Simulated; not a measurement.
# ZnS: stress in a strained cell

ZnS is deformed so: equal xx and yy strain of -1 %. What stress and forces result, by LAPW, PAW and all-electron datasets made for the crystal?

Program: an electronic-structure code. Level of theory: DFT PBE, scalar-relativistic. These are calculated values, not measurements.

### 1 The system as given

It takes space group F-43m (No. 216, cubic). The conventional cell has a = 5.409 Å, b = 5.409 Å, c = 5.409 Å, α = 90.00°, β = 90.00°, γ = 90.00°. Zn (site symmetry -43m) is surrounded by 4 S at 2.34 Å. S (site symmetry -43m) has 4 Zn at 2.34 Å as nearest neighbours.

Coordinates:

```
CELL_PARAMETERS angstrom
0.00000 2.70465 2.70465
2.70465 0.00000 2.70465
2.70465 2.70465 0.00000
ATOMIC_POSITIONS crystal
Zn 0.00000 0.00000 0.00000
S 0.75000 0.75000 0.75000
```

Atoms are numbered in the order of the input: Zn1, S2.

### 2 The deformed structure

Space group F-43m before, I-4m2 after.

### 3 All-electron LAPW

File input.yaml:

```yaml
crystal:
  lattice:
    - [0.0, 2.6776035, 2.70465]
    - [2.6776035, 0.0, 2.70465]
    - [2.6776035, 2.6776035, 0.0]
  atoms:
    - { symbol: Zn, position: [0.0, 0.0, 0.0] }
    - { symbol: S, position: [0.75, 0.75, 0.75] }
kpoints:
  mp_grid: { grid: [8, 8, 8] }
  band_path:
    path:
      - [0.0, 0.0, 0.0]
      - [0.5, 0.0, 0.5]
      - [0.75, 0.25, 0.5]
      - [0.5, 0.5, 0.5]
      - [0.0, 0.0, 0.0]
      - [0.5, 0.5, 0.0]
      - [0.6274875, 0.6274875, 0.254975]
      - [0.3725125, 0.3725125, 0.745025]
      - [0.0, 0.0, 0.0]
    npoints: 5
scf:
  occupations: { method: fermi_dirac, width: 0.01 }
hamiltonian:
  xc: pbe
  pseudopotentials: { kind: all_electron, lapw: { basis_error: 0.00025 } }
output:
  forces: true
  stress: true
  eigenvalues: true
```

The run is started by

```bash
$ dft run input.yaml --threads 1 --pin off --max-ram 3072MiB --backend cpu --events-out ev --progress --plain --runs-dir out
```

Standard output:

```text
LAPW: plane waves up to 9.377 Å⁻¹, error target 2.5e-4 eV per atom; small_component_spin mean_spin; S in spheres of 1.041 Å, 14 of its electrons in bands, Dirac shells []; Zn in spheres of 1.285 Å, 20 of its electrons in bands, Dirac shells []
Engine: dft
Pseudopotentials: kind: all_electron
Pseudopotential: Zn, LAPW, valence charge 20, Koelling and Harmon's equation, gaussian nucleus
Pseudopotential: S, LAPW, valence charge 14, Koelling and Harmon's equation, gaussian nucleus
Functional definition: PBE
  parameter kappa = 0.804
  parameter beta = 0.06672455060314922
  exchange = pbe_x(kappa = kappa, mu = beta*pi^2/3)
  correlation = pbe_c(beta = beta)
Crystal: 2 atoms, lattice volume = 38.782 Å³
Basis set: ecut = 334.9805064804947 eV, 533 PW (Γ), exchange–correlation at level 2
Bands: 21, of which v1, the nominal top of the filled ones, is band 17 counted from 1 (16 counted from 0)
Symmetry: 8 space group operations
Space group: I-4m2 (ITA 119), of the structure as read, at distance tolerance 3.4e-5 Å
k-points: 59 of 512 (time reversal used)
Non-local potential: Zn, projectors of the file, none
Non-local potential: S, projectors of the file, none
Initial density: superposition of atomic densities (chi_scale 0.1, normalization cell, long waves kept (reshape's long-wave potential 0.00 eV rms))
Initial wavefunctions: plane waves of lowest kinetic energy (no species holds an atomic orbital)
Functional: x = pbe(κ = 0.804, μ = 0.2195149727645171), c = pbe(β = 0.06672455060314922)
iter 1 solved again at ethr=3.07e-3 eV; its pass at ethr=1.00e-1 eV (dr2=1.04e0 eV) is discarded
SCF iter   1: F=—  HF=-59737.753018 eV  |F-HF|=—  |Δ(HF+E_count)|=         —  Δρ=4.08e-2  dr2=1.05e0  ethr=3.07e-3  ⟨swp⟩=2.0  Hψ=8444  notcnv=0
preconditioner: auto → none  [insulator: Δε(μ)=2.425 eV  Ē_g=11.694 eV  σ=0.010 eV  W_gap=1.00  n_scr=14 (ndim 8)  ℏωp=25.3 eV  f_vac=0.108  D(μ)=0.00/eV (n_scr^D=0)  ε∞_Penn≈5.7]
iter 2 solved again at ethr=1.44e-4 eV; its pass at ethr=3.07e-3 eV (dr2=4.90e-2 eV) is discarded
SCF iter   2: F=—  HF=-59737.423372 eV  |F-HF|=—  |Δ(HF+E_count)|=   3.30e-1  Δρ=1.33e-2  dr2=4.90e-2  ethr=1.44e-4  ⟨swp⟩=2.0  Hψ=6687  notcnv=0
SCF iter   3: F=—  HF=-59737.330136 eV  |F-HF|=—  |Δ(HF+E_count)|=   9.32e-2  Δρ=7.70e-3  dr2=1.58e-2  ethr=1.44e-4  ⟨swp⟩=3.0  Hψ=4089  notcnv=0
SCF iter   4: F=—  HF=-59737.322333 eV  |F-HF|=—  |Δ(HF+E_count)|=         —  Δρ=3.78e-3  dr2=3.82e-3  ethr=4.65e-5  ⟨swp⟩=2.2  Hψ=3628  notcnv=0
the basis was enlarged: its passes take 531.1 KiB over the memory plan, 1 of 1 planned eigensolver slots
SCF iter   5: F=—  HF=-59737.322661 eV  |F-HF|=—  |Δ(HF+E_count)|=   3.28e-4  Δρ=6.79e-4  dr2=1.18e-4  ethr=1.12e-5  ⟨swp⟩=2.0  Hψ=3621  notcnv=0
SCF iter   6: F=—  HF=-59737.322723 eV  |F-HF|=—  |Δ(HF+E_count)|=   6.18e-5  Δρ=7.63e-5  dr2=1.54e-6  ethr=3.48e-7  ⟨swp⟩=2.7  Hψ=3492  notcnv=0
SCF iter   7: F=-59737.322726 eV  HF=-59737.322726 eV  |F-HF|=7.25e-9  |Δ(HF+E_count)|=   3.07e-6  Δρ=4.62e-6  dr2=7.91e-9  ethr=4.53e-9  ⟨swp⟩=3.0  Hψ=3689  notcnv=0
SCF 1 converged in 7 iterations: F = -59737.322726 eV  dr2 = 7.91e-9
NSCF: frozen V_eff on 41 k-points
SCF converged after 7 iterations
Free energy (F): -59737.322726 eV
Harris-Foulkes:  -59737.322726 eV  (|F-HF|=7.25e-9)
Internal energy: -59737.322726 eV  (E = F + TS)
E sigma→0 (E₀):  -59737.322726 eV
Fermi energy:    8.664992 eV
--- Per-component energies (eV) ---
  E_band       = -1873.342063
  E_kinetic    = 60685.719442
  E_xc         = -2649.210039
  E_electrostatic = -117773.832129  (all electrons and nuclei)
  E_smearing   = -0.000000  (= −TS)
  E_closure    = 0.000000  (closes the sum)
  E_atoms      = -59730.497347  (free atoms, spherical and without spin; not in F)
  Σ components = -59737.322726   (vs F -59737.322726, Δ=0.00e0)
  Basis errors (estimates in eV, not in F): energy 1.1e-4 per atom: plane waves 1.0e-4 (6.0e-5 summed), levels above the bands 0.0e0, relativity 1.1e-8, radial functions 9.1e-6, core shells 2.5e-11; eigenvalues (radial functions only) 3.7e-7; not estimated: angular momenta, meshes, grids; target (lapw.basis_error) 2.5e-4; muffin-tin radii S 1.041 Å, Zn 1.285 Å
--- Forces (eV/Å), atoms counted from 1 ---
  atom   1  Zn     0.00000000     0.00000000    -0.00000000
  atom   2  S     -0.00000000     0.00000000     0.00000000
  max |Σ_I F_I| component: 3.47e-17 eV/Å
--- Stress (GPa, compression-positive) ---
        3.103697      -0.000000       0.000000
       -0.000000       3.103697       0.000000
        0.000000       0.000000       2.696285
  P = ⅓ Tr σ = 2.9679 GPa (29.679 kbar)
--- Band table (eV; the first three rows and the last of 59) ---
  k-point 0: bands = ["-197.1268", "-141.8994", "-141.8976", "-141.8976", "-117.3374", "-71.5073", "-71.5073", "-71.5044", "-5.6989", "1.1547", "1.1608", "1.1608", "1.6769", "1.6804", "7.5375", "7.5740", "7.5740", "9.7489", "13.9206", "13.9224", "13.9224"]
  k-point 1: bands = ["-197.1268", "-141.8994", "-141.8976", "-141.8976", "-117.3374", "-71.5073", "-71.5073", "-71.5044", "-5.5785", "1.1580", "1.1787", "1.1828", "1.6755", "1.6783", "6.4381", "7.3954", "7.4250", "10.5651", "13.8412", "14.1767", "14.1836"]
  k-point 2: bands = ["-197.1268", "-141.8994", "-141.8976", "-141.8976", "-117.3374", "-71.5074", "-71.5073", "-71.5044", "-5.2636", "1.2019", "1.2259", "1.2313", "1.6800", "1.6805", "4.6928", "7.0593", "7.1008", "11.0863", "14.4854", "14.5693", "14.5748"]
  k-point 58: bands = ["-197.1268", "-141.8994", "-141.8976", "-141.8976", "-117.3374", "-71.5074", "-71.5074", "-71.5046", "-4.4278", "1.1136", "1.5177", "1.5177", "1.7565", "1.8910", "2.9003", "5.3173", "5.3173", "10.9620", "11.6934", "18.5658", "19.6287"]
```

Run time: 21 s. Hardware: 1 thread of Intel Xeon 6975P-C (Granite Rapids), shared host; peak memory 0.39 GiB.

Read from it: pressure 2.97 GPa; gap 2.17 eV, direct at Γ.

### 4 PAW on the default files

File input.yaml:

```yaml
crystal:
  lattice:
    - [0.0, 2.6776035, 2.70465]
    - [2.6776035, 0.0, 2.70465]
    - [2.6776035, 2.6776035, 0.0]
  atoms:
    - { symbol: Zn, position: [0.0, 0.0, 0.0] }
    - { symbol: S, position: [0.75, 0.75, 0.75] }
kpoints:
  mp_grid: { grid: [8, 8, 8] }
scf:
  occupations: { method: fermi_dirac, width: 0.01 }
hamiltonian:
  xc: pbe
  pseudopotentials: { kind: paw }
output:
  forces: true
  stress: true
  eigenvalues: true
  efg: { contact_densities: true }
  write_density: true
  write_potential: true
  elf: true
  volumetric_format: npy
```

The run is started by

```bash
$ dft run input.yaml --threads 1 --pin off --max-ram 3072MiB --backend cpu --events-out ev --progress --plain --runs-dir out
```

Standard output:

```text
[... 1 set-up line as earlier in the session ...]
Pseudopotentials: kind: paw
Pseudopotential: Zn, paw, valence charge 12, recommended cutoff 420 eV (normal)
Pseudopotential: S, paw, valence charge 6, recommended cutoff 420 eV (normal)
[... 5 set-up lines as earlier in the session ...]
Crystal: 2 atoms, lattice volume = 38.782 Å³
Basis set: ecut = 420 eV, 749 PW (Γ), exchange–correlation on 54×54×54 points (8 copies of the dense FFT grid, shifted against one another)
Bands: 13, of which v1, the nominal top of the filled ones, is band 9 counted from 1 (8 counted from 0)
[... 2 set-up lines as earlier in the session ...]
k-points: 59 of 512 (time reversal used)
Non-local potential: Zn, projectors of the file, l = 0: 2, l = 1: 2, l = 2: 3, l = 3: 1
Non-local potential: S, projectors of the file, l = 0: 2, l = 1: 2, l = 2: 2
PAW form: soft (Blöchl's): semilocal exchange-correlation on the pseudo side does not see the compensation charge
PAW one-centre angular grid: Zn, 590 points (default); XC on 64 Gauss nodes
PAW one-centre angular grid: S, 110 points (default); XC on 64 Gauss nodes
Initial density: superposition of atomic densities (neutral atoms: chi_scale 0, normalization atom), corrected by the library's trained network
Initial wavefunctions: pseudopotential atomic-orbital guess
[... 1 set-up line as earlier in the session ...]
SCF iter   1: F=—  HF=-4222.719764 eV  |F-HF|=—  |Δ(HF+E_count)|=         —  Δρ=5.87e-4  dr2=1.65e-4  ethr=1.77e-3  ⟨swp⟩=6.0  Hψ=4752  notcnv=0
preconditioner: auto → none  [insulator: Δε(μ)=2.164 eV  Ē_g=12.287 eV  σ=0.010 eV  W_gap=1.00  n_scr=14 (ndim 8)  ℏωp=25.3 eV  f_vac=0.024  D(μ)=0.00/eV (n_scr^D=0)  ε∞_Penn≈5.2]
SCF iter   2: F=—  HF=-4222.720012 eV  |F-HF|=—  |Δ(HF+E_count)|=   2.48e-4  Δρ=5.49e-4  dr2=5.37e-5  ethr=9.18e-7  ⟨swp⟩=2.7  Hψ=2186  notcnv=0
SCF iter   3: F=—  HF=-4222.720041 eV  |F-HF|=—  |Δ(HF+E_count)|=   2.93e-5  Δρ=1.63e-4  dr2=7.71e-6  ethr=2.98e-7  ⟨swp⟩=2.0  Hψ=1264  notcnv=0
SCF iter   4: F=—  HF=-4222.720050 eV  |F-HF|=—  |Δ(HF+E_count)|=   8.23e-6  Δρ=6.94e-5  dr2=1.02e-6  ethr=4.28e-8  ⟨swp⟩=2.0  Hψ=1239  notcnv=0
SCF iter   5: F=—  HF=-4222.720052 eV  |F-HF|=—  |Δ(HF+E_count)|=   2.90e-6  Δρ=3.62e-5  dr2=3.24e-7  ethr=5.67e-9  ⟨swp⟩=2.0  Hψ=1298  notcnv=0
SCF iter   6: F=-4222.720053 eV  HF=-4222.720053 eV  |F-HF|=8.23e-9  |Δ(HF+E_count)|=   5.87e-7  Δρ=3.59e-6  dr2=1.99e-9  ethr=5.56e-10  ⟨swp⟩=5.9  Hψ=4664  notcnv=0
SCF 1 converged in 6 iterations: F = -4222.720053 eV  dr2 = 1.99e-9
SCF converged after 6 iterations
Free energy (F): -4222.720053 eV
Harris-Foulkes:  -4222.720053 eV  (|F-HF|=8.23e-9)
Internal energy: -4222.720053 eV  (E = F + TS)
E sigma→0 (E₀):  -4222.720053 eV
Fermi energy:    7.113764 eV
--- Per-component energies (eV) ---
  E_band       = 8.097969
  E_kinetic    = 238.823745
  E_local      = -2029.642116  (includes V_loc(G=0)·N_el)
  E_nonlocal   = 642.571794
  E_hartree    = 849.090963
  E_xc         = -234.686187
  E_vxc        = -139.934619  (∫ρ·V_xc dr)
  E_paw        = -2428.293107  (= ΣΔE_a)
  E_vpaw       = -401.902954  (= ΣTr[D̂ρ^β])
  E_aug_tail   = -0.000363  (compensation charges beyond the density's cutoff)
  E_ewald      = -1260.584781
  E_smearing   = -0.000000  (= −TS)
  E_closure    = 0.000000  (closes the sum)
  Σ components = -4222.720053   (vs F -4222.720053, Δ=0.00e0)
--- Forces (eV/Å), atoms counted from 1 ---
  atom   1  Zn    -0.00000000     0.00000000     0.00000000
  atom   2  S      0.00000000    -0.00000000    -0.00000000
  max |Σ_I F_I| component: 6.94e-18 eV/Å
--- Stress (GPa, compression-positive) ---
        3.095060       0.000000       0.000000
        0.000000       3.095060       0.000000
       -0.000000       0.000000       2.687369
  P = ⅓ Tr σ = 2.9592 GPa (29.592 kbar)
--- PAW observables at the nuclei: V_zz in 10²¹ V/m², potentials from the cell's mean, atoms counted from 1 ---
  atom   1  Zn V_zz =    -0.185516   η = 0.0000   by run symmetry: allowed
            electrostatic potential = -3941.797301 V   contact ρ = 166604.273404 e/Å³
  atom   2  S  V_zz =    +0.209023   η = 0.0000   by run symmetry: allowed
            electrostatic potential = -1633.264573 V   contact ρ = 19764.880580 e/Å³
--- Band table (eV; the first three rows and the last of 59) ---
  k-point 0: bands = ["-7.2519", "-0.3959", "-0.3897", "-0.3897", "0.1278", "0.1310", "5.9879", "6.0245", "6.0245", "8.1960", "12.3677", "12.3695", "12.3695"]
  k-point 1: bands = ["-7.1315", "-0.3926", "-0.3718", "-0.3677", "0.1263", "0.1288", "4.8878", "5.8456", "5.8752", "9.0122", "12.2882", "12.6238", "12.6307"]
  k-point 2: bands = ["-6.8164", "-0.3490", "-0.3247", "-0.3191", "0.1308", "0.1310", "3.1415", "5.5090", "5.5504", "9.5332", "12.9323", "13.0164", "13.0221"]
  k-point 58: bands = ["-5.9799", "-0.4367", "-0.0327", "-0.0327", "0.2071", "0.3405", "1.3486", "3.7648", "3.7648", "9.4108", "10.1418", "17.0107", "18.0755"]
```

Wall time 4.4 s (1 thread of Intel Xeon 6975P-C (Granite Rapids), shared host); peak memory 0.4 GiB.

In short: pressure 2.96 GPa; gap on the k mesh 2.17 eV; Vzz Zn1 -0.19 (η = 0.00), S2 0.21 (η = 0.00) (10²¹ V/m²).

The fields are shown in the conventional cell of this run's space group, carried over from its grid by interpolation.

Density in a lattice plane of the grid's cell (edges 3.79 and 5.41 Å, at 0.000 of the third edge), which holds Zn and S.

Ten even steps from ' ' (-0.01 e/Å³) to '@' (45.97 e/Å³):
```
==::                          ::
                                
                                
                                
                                
                                
                                
                                
                                
                                
                                
                                
                                
                                
                                
                                
                                
                                
==::                          ::
@@++..                      ..++
```
Columns run along the first of these edges and rows up along the second, over one cell in 16 and 20 even steps from the bottom left corner. Atoms in the plane (fractional): Zn at (0.00, 0.00), S at (0.50, 0.75).

ELF in the same plane.

Ten even steps from ' ' (0.00) to '@' (0.88):
```
      ..::++##%%%%%%##++::..    
    ..::==%%@@@@@@@@@@%%==::..  
....::==%%@@@@%%##%%@@@@%%==::..
..::--**@@@@%%==..==%%@@@@**--::
..::==##@@@@**..  ..**@@@@##==::
  ..==##%%@@##--..--##@@%%##==..
  ..--**%%%%%%%%##%%%%%%%%**--..
    ..==**%%@@@@@@@@@@%%**==..  
      ::==**##%%%%%%##**==::    
        ..--==++**++==--..      
          ....::::::....        
                                
                                
                                
........                  ......
..........              ........
....::......          ......::..
    ..::......      ......::..  
      ..::..::::::::::..::..    
      ..::::==++**++==::::..    
```
Columns run along the first of these edges and rows up along the second, over one cell in 16 and 20 even steps from the bottom left corner. Atoms in the plane (fractional): Zn at (0.00, 0.00), S at (0.50, 0.75).

Both are smooth fields of the valence electrons: close to the nuclei they are not physical.

The highest ELF values outside the cores: 0.90 on the S–Zn line, 0.9 Å from S.

[end of part 1 of 2]
